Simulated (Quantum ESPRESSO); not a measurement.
**MnCo under changes of volume**

One of the cells (11.618 Å³/atom); the others are scaled copies at fixed shape and fractional positions:

```
Co Mn
1.0
     2.85360    0.00000    0.00000
     0.00000    2.85360    0.00000
     0.00000    0.00000    2.85360
Co Mn
1 1
Direct
  0.50000 0.50000 0.50000
  0.00000 0.00000 0.00000
```

The cell comes from a database or a generator and needn't be the stable form of this composition.

```yaml
Program: Quantum ESPRESSO 7.5
Functional: LDA
Potentials_or_basis: GBRV 1.5 LDA
Cutoff: 762 eV
Density_cutoff: 6095 eV
k_mesh: 9 × 9 × 9
Occupations: fermi-dirac, width 0.05 eV
Spin: collinear spin, ferromagnetic start
Starting_moments: "[2.0, 4.0] μB"
```

```csv
volume (Å³/atom),energy over the lowest point (meV/atom),pressure (GPa),moment (μB per cell)
10.921,0.00,-5.7,3.94
11.154,11.48,-10.2,3.96
11.386,29.15,-14.1,3.99
11.618,51.98,-17.5,4.02
11.851,79.54,-20.6,4.04
12.083,?,?,?
12.316,147.19,-25.7,4.08
```

Task: What does the run at 12.083 Å³/atom give?

Result: Energy over the lowest point 111.47 meV/atom; pressure -23.4 GPa; moment 4.05 μB per cell.

Worked out: A Birch-Murnaghan fit of order 3 (a polynomial in V^(-2/3)) to the other rows has its minimum at 10.65 Å³/atom, just outside them, with B0 = V·E''(V) = 241 GPa and B' = 4.2. It gives 111.43 meV/atom at 12.083 Å³/atom, against the run's 111.47, and -dE/dV = -23.3 GPa, against -23.4. A straight line through the other rows of the moment, of slope 0.103 μB per Å³/atom, gives 4.06 μB, against the run's 4.05.

Energies are extrapolated to zero smearing.

Run times: 7 timed runs behind this (LDA single point; inputs of 2 atoms) took 16 to 27 s of wall time each (median 19 s), on 2 MPI ranks of AMD EPYC 7R43 (Zen 3). Launch command: `OMP_NUM_THREADS=1 mpirun -n 2 pw.x -nk 2 -in pw.in > pw.out`. The hosts were shared with other jobs.
